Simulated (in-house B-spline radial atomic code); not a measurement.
# Ra⁶²⁺: excited configurations

How much energy does it take to promote electrons of Ra⁶²⁺ to other shells? Each configuration is solved by itself and compared with the reference.

Program: in-house B-spline radial atomic code version 1. Level of theory: Dirac-Hartree-Fock, average of configuration, Fermi nucleus, basis-set limit. These are calculated values, not measurements, unless marked.

### 1 What is computed

| Property | Result |
| --- | --- |
| element | radium (Z = 88) |
| charge | +62 |
| electrons | 26 |
| configuration | [Ar] 3d8 |
| Hamiltonian | Dirac-Coulomb |
| nucleus | Fermi, rms radius 5.721 fm |

Outer shells as boxes (Hund's rule):

[Ar] 3d8
```
[Ar] core
3d [↑↓][↑↓][↑↓][↑ ][↑ ]
```

The boxes draw the filling by Hund's rule, which heavy ions in jj coupling don't follow; these runs average over all states of the configuration.

Settings, as recorded:

```ini
Z = 88
electrons = 26.0
configuration = [Ar] 3d8
hamiltonian = dirac
method = hf
spin_polarised = False
nucleus = fermi
rms_radius = 5.7211
mass_number = 226
atomic_mass = 226.025408186
speed_of_light = 137.035999084
```

From the earlier run of the reference: total energy -21474.250607 hartree. Levels, eight at most:

| orbital | occupation | energy (eV) | <r> (bohr) |
| --- | --- | --- | --- |
| 2s1/2 | 2 | -23405.1 | 0.06021 |
| 2p1/2 | 2 | -22681.6 | 0.04907 |
| 2p3/2 | 4 | -19577.8 | 0.05861 |
| 3s1/2 | 2 | -8591.41 | 0.1527 |
| 3p1/2 | 2 | -8278.16 | 0.1435 |
| 3p3/2 | 4 | -7515.10 | 0.1589 |
| 3d3/2 | 3.2 | -7059.86 | 0.1367 |
| 3d5/2 | 4.8 | -6899.11 | 0.1414 |

### 2 [Ar] 3d7 6d1

Changes to the settings of step 1:

```diff
@@ -2,3 +2,3 @@
 electrons = 26.0
-configuration = [Ar] 3d8
+configuration = [Ar] 3d7 6d1
 hamiltonian = dirac
```

Main fields of the result record, rounded:

```text
{
  "status": "converged",
  "iterations": 7,
  "energy [hartree]": {"total": -21277.1882577, "kinetic": 26021.4967277, "nuclear": -50002.0215569, "coulomb": 2968.00710579, "exact_exchange": -264.670534215},
  "breit [hartree]": {"gaunt": 32.149, "retardation": -3.220403, "frequency_dependence": -0.7769172},
  "qed [hartree]": {"self_energy": 27.74108, "uehling": -6.493566, "wichmann_kroll": 0.3279106},
  "recoil [hartree]": 0.03296924,
  "total_with_corrections [hartree]": -21227.4281816,
  "orbitals [hartree, bohr; first row names the columns]": [
    ["name", "occ", "eps", "<r>"],
    ["1s1/2", 2.0, -4003.2694, 0.014562],
    ["2s1/2", 2.0, -865.79199, 0.060176],
    ["2p1/2", 2.0, -839.28788, 0.049045],
    ["2p3/2", 4.0, -725.12303, 0.058561],
    ["3s1/2", 2.0, -319.69749, 0.15215],
    ["3p1/2", 2.0, -308.28694, 0.14289],
    ["3p3/2", 4.0, -279.99068, 0.15818],
    ["3d3/2", 2.8, -263.87762, 0.13592],
    ["3d5/2", 4.2, -257.89551, 0.14053],
    ["6d3/2", 0.4, -59.070782, 0.75219],
    ["6d5/2", 0.6, -58.471203, 0.76053]
  ],
  "sum_r [bohr^k]": {"-1": 568.3071, "1": 3.432579, "2": 1.052251},
  "energy_minus_base [hartree]": 197.062349,
  "energy_minus_base_with_corrections [hartree]": 196.831394
}
```

Run time: 0.32 s. Hardware: 1 thread, shared host.

energy_minus_base is the energy less that of the reference run.

Radial density 4πr²n(r) and radial functions P(r) = rR(r):

```csv
r (bohr),4πr²n,3d5/2,6d5/2
0.00137,27.34,0.0001,0.0001
0.00204,44.84,0.0004,0.0002
0.00303,69.16,0.0012,0.0005
0.00452,98.39,0.0038,0.0016
0.00673,123.6,0.0116,0.0048
0.0100,132.2,0.0336,0.0138
0.0149,121.2,0.0943,0.0385
0.0223,116.8,0.2506,0.1012
0.0332,145.4,0.5979,0.2354
0.0494,157.1,1.2432,0.4616
0.0736,114.6,2.1289,0.6755
0.110,114.7,2.7497,0.4992
0.163,98.53,2.3673,-0.3382
0.243,23.63,1.1281,-0.7861
0.363,1.179,0.2204,0.6157
0.540,0.1744,0.0118,0.4415
0.805,2.205,0.0000,-1.4794
1.20,0.2450,0.0000,-0.5053
1.79,0.0001661,0.0000,-0.0134
2.66,2.658e-10,0.0000,0.0000
```

Clear maxima of the radial density (full grid of the record): 0.010, 0.041, 0.13, 0.81 bohr.

X-ray form factor of the spherical density:

```csv
sinθ/λ (1/Å),f (electrons)
0,26.000
0.1,25.923
0.2,25.704
0.3,25.371
0.4,24.963
0.6,24.066
0.8,23.180
1,22.274
1.4,20.069
1.8,17.493
2.5,13.273
4,7.461
6,4.969
```

### 3 [Ar] 3d7 4f1

Changes to the settings of step 2:

```diff
@@ -2,3 +2,3 @@
 electrons = 26.0
-configuration = [Ar] 3d7 6d1
+configuration = [Ar] 3d7 4f1
 hamiltonian = dirac
```

Main fields:

```text
{
  "status": "converged",
  "iterations": 7,
  "energy [hartree]": {"total": -21346.9101462, "kinetic": 26090.4613939, "nuclear": -50196.3936394, "coulomb": 3024.68144081, "exact_exchange": -265.659341537},
  "breit [hartree]": {"gaunt": 32.15951, "retardation": -3.224375, "frequency_dependence": -0.7764337},
  "qed [hartree]": {"self_energy": 27.73841, "uehling": -6.493309, "wichmann_kroll": 0.3278974},
  "recoil [hartree]": 0.03301133,
  "total_with_corrections [hartree]": -21297.1454304,
  "orbitals [hartree, bohr; first row names the columns]": [
    ["name", "occ", "eps", "<r>"],
    ["1s1/2", 2.0, -4001.052, 0.014562],
    ["2s1/2", 2.0, -863.50634, 0.060173],
    ["2p1/2", 2.0, -837.01902, 0.049042],
    ["2p3/2", 4.0, -722.8393, 0.058557],
    ["3s1/2", 2.0, -317.4918, 0.15226],
    ["3p1/2", 2.0, -306.06871, 0.143],
    ["3p3/2", 4.0, -277.82187, 0.15835],
    ["3d3/2", 2.8, -261.65909, 0.13607],
    ["3d5/2", 4.2, -255.68599, 0.1407],
    ["4f5/2", 0.42857, -128.83818, 0.26747],
    ["4f7/2", 0.57143, -128.14302, 0.27004]
  ],
  "sum_r [bohr^k]": {"-1": 570.5159, "1": 2.946585, "2": 0.4867266},
  "energy_minus_base [hartree]": 127.340461,
  "energy_minus_base_with_corrections [hartree]": 127.114145
}
```

Wall time 0.39 s (1 thread, shared host).

### 4 Run with [Ar] 3d7 7g1

Changes to the settings of step 3:

```diff
@@ -2,3 +2,3 @@
 electrons = 26.0
-configuration = [Ar] 3d7 4f1
+configuration = [Ar] 3d7 7g1
 hamiltonian = dirac
```

Main fields:

```text
{
  "status": "converged",
  "iterations": 7,
  "energy [hartree]": {"total": -21259.2698309, "kinetic": 26002.6491401, "nuclear": -49954.177895, "coulomb": 2956.7467267, "exact_exchange": -264.487802672},
  "breit [hartree]": {"gaunt": 32.12192, "retardation": -3.214576, "frequency_dependence": -0.7769205},
  "qed [hartree]": {"self_energy": 27.74129, "uehling": -6.493782, "wichmann_kroll": 0.3279214},
  "recoil [hartree]": 0.03298086,
  "total_with_corrections [hartree]": -21209.5310013,
  "orbitals [hartree, bohr; first row names the columns]": [
    ["name", "occ", "eps", "<r>"],
    ["1s1/2", 2.0, -4003.8179, 0.014562],
    ["2s1/2", 2.0, -866.2988, 0.060173],
    ["2p1/2", 2.0, -839.80725, 0.049042],
    ["2p3/2", 4.0, -725.63039, 0.058556],
    ["3s1/2", 2.0, -320.08369, 0.15211],
    ["3p1/2", 2.0, -308.68378, 0.14286],
    ["3p3/2", 4.0, -280.37157, 0.15814],
    ["3d3/2", 2.8, -264.2822, 0.13588],
    ["3d5/2", 4.2, -258.29476, 0.14049],
    ["7g7/2", 0.44444, -40.827959, 0.99634],
    ["7g9/2", 0.55556, -40.763438, 0.99837]
  ],
  "sum_r [bohr^k]": {"-1": 567.7635, "1": 3.67227, "2": 1.53108},
  "energy_minus_base [hartree]": 214.980776,
  "energy_minus_base_with_corrections [hartree]": 214.728574
}
```

Wall time 0.59 s (1 thread, shared host).

### 5 [Ne] 3s2 3p5 3d8 6s1

Changes to the settings of step 4:

```diff
@@ -2,3 +2,3 @@
 electrons = 26.0
-configuration = [Ar] 3d7 7g1
+configuration = [Ne] 3s2 3p5 3d8 6s1
 hamiltonian = dirac
```

Main fields:

```text
{
  "status": "converged",
  "iterations": 7,
  "energy [hartree]": {"total": -21253.7259104, "kinetic": 25971.42222, "nuclear": -49935.9648638, "coulomb": 2973.30108065, "exact_exchange": -262.484347264},
  "breit [hartree]": {"gaunt": 31.88683, "retardation": -3.1836, "frequency_dependence": -0.7550348},
  "qed [hartree]": {"self_energy": 27.72164, "uehling": -6.497644, "wichmann_kroll": 0.3280167},
  "recoil [hartree]": 0.03294576,
  "total_with_corrections [hartree]": -21204.1927544,
  "orbitals [hartree, bohr; first row names the columns]": [
    ["name", "occ", "eps", "<r>"],
    ["1s1/2", 2.0, -4003.787, 0.014561],
    ["2s1/2", 2.0, -865.42712, 0.060166],
    ["2p1/2", 2.0, -838.98305, 0.049074],
    ["2p3/2", 4.0, -724.73231, 0.058609],
    ["3s1/2", 2.0, -319.10539, 0.15222],
    ["3p1/2", 1.6667, -308.09327, 0.14291],
    ["3p3/2", 3.3333, -279.85983, 0.15818],
    ["3d3/2", 3.2, -263.34002, 0.13604],
    ["3d5/2", 4.8, -257.38218, 0.14065],
    ["6s1/2", 1.0, -64.897525, 0.72813]
  ],
  "sum_r [bohr^k]": {"-1": 567.5566, "1": 3.390506, "2": 0.9932382},
  "energy_minus_base [hartree]": 220.524696,
  "energy_minus_base_with_corrections [hartree]": 220.066821
}
```

Wall time 0.48 s (1 thread, shared host).

### 6 [Ar] 3d7 4d1

Changes to the settings of step 5:

```diff
@@ -2,3 +2,3 @@
 electrons = 26.0
-configuration = [Ne] 3s2 3p5 3d8 6s1
+configuration = [Ar] 3d7 4d1
 hamiltonian = dirac
```

Main fields:

```text
{
  "status": "converged",
  "iterations": 7,
  "energy [hartree]": {"total": -21355.0766539, "kinetic": 26101.065638, "nuclear": -50212.2258766, "coulomb": 3021.5592701, "exact_exchange": -265.475685338},
  "breit [hartree]": {"gaunt": 32.22739, "retardation": -3.235795, "frequency_dependence": -0.7768842},
  "qed [hartree]": {"self_energy": 27.73935, "uehling": -6.492878, "wichmann_kroll": 0.327876},
  "recoil [hartree]": 0.03297012,
  "total_with_corrections [hartree]": -21305.254622,
  "orbitals [hartree, bohr; first row names the columns]": [
    ["name", "occ", "eps", "<r>"],
    ["1s1/2", 2.0, -4000.8639, 0.014562],
    ["2s1/2", 2.0, -863.47944, 0.060185],
    ["2p1/2", 2.0, -836.94616, 0.049053],
    ["2p3/2", 4.0, -722.81129, 0.058573],
    ["3s1/2", 2.0, -317.75309, 0.15227],
    ["3p1/2", 2.0, -306.30958, 0.14303],
    ["3p3/2", 4.0, -278.0729, 0.15836],
    ["3d3/2", 2.8, -261.88495, 0.13606],
    ["3d5/2", 4.2, -255.92057, 0.14068],
    ["4d3/2", 0.4, -137.8898, 0.29567],
    ["4d5/2", 0.6, -135.75301, 0.30133]
  ],
  "sum_r [bohr^k]": {"-1": 570.6958, "1": 2.976819, "2": 0.5081454},
  "energy_minus_base [hartree]": 119.173953,
  "energy_minus_base_with_corrections [hartree]": 119.004954
}
```

Wall time 0.37 s (1 thread, shared host).

### 7 All configurations in order

| net move | configuration | energy above the reference (eV) | with Breit, QED, recoil (eV) | largest <r> (bohr) |
| --- | --- | --- | --- | --- |
| 3d → 4d | [Ar] 3d7 4d1 | 3242.89 | 3238.29 | 0.301 |
| 3d → 4f | [Ar] 3d7 4f1 | 3465.11 | 3458.95 | 0.270 |
| 3d → 6d | [Ar] 3d7 6d1 | 5362.34 | 5356.06 | 0.761 |
| 3d → 7g | [Ar] 3d7 7g1 | 5849.92 | 5843.06 | 0.998 |
| 3p → 6s | [Ne] 3s2 3p5 3d8 6s1 | 6000.78 | 5988.32 | 0.728 |

Quantum defects of the promoted electron, δ = n − ζ/√(−2ε) with ζ = 63 and ε its orbital energy in hartree:

| promotion | δ |
| --- | --- |
| 3d → 4d | 0.189 |
| 3d → 4f | 0.069 |
| 3d → 6d | 0.186 |
| 3d → 7g | 0.025 |
| 3p → 6s | 0.470 |

The lowest of them is 3d → 4d at 3242.89 eV and the highest 3p → 6s at 6000.78 eV. Of those tabulated, the defect is largest for 6s (0.47) and least for 7g (0.03); at this charge much of the defect is relativistic. Two partly filled shells share a symmetry and can mix in the average, which may lower the energy, for: 3d → 4d; 3d → 6d. These are averages over configurations, without correlation, not spectroscopic levels.
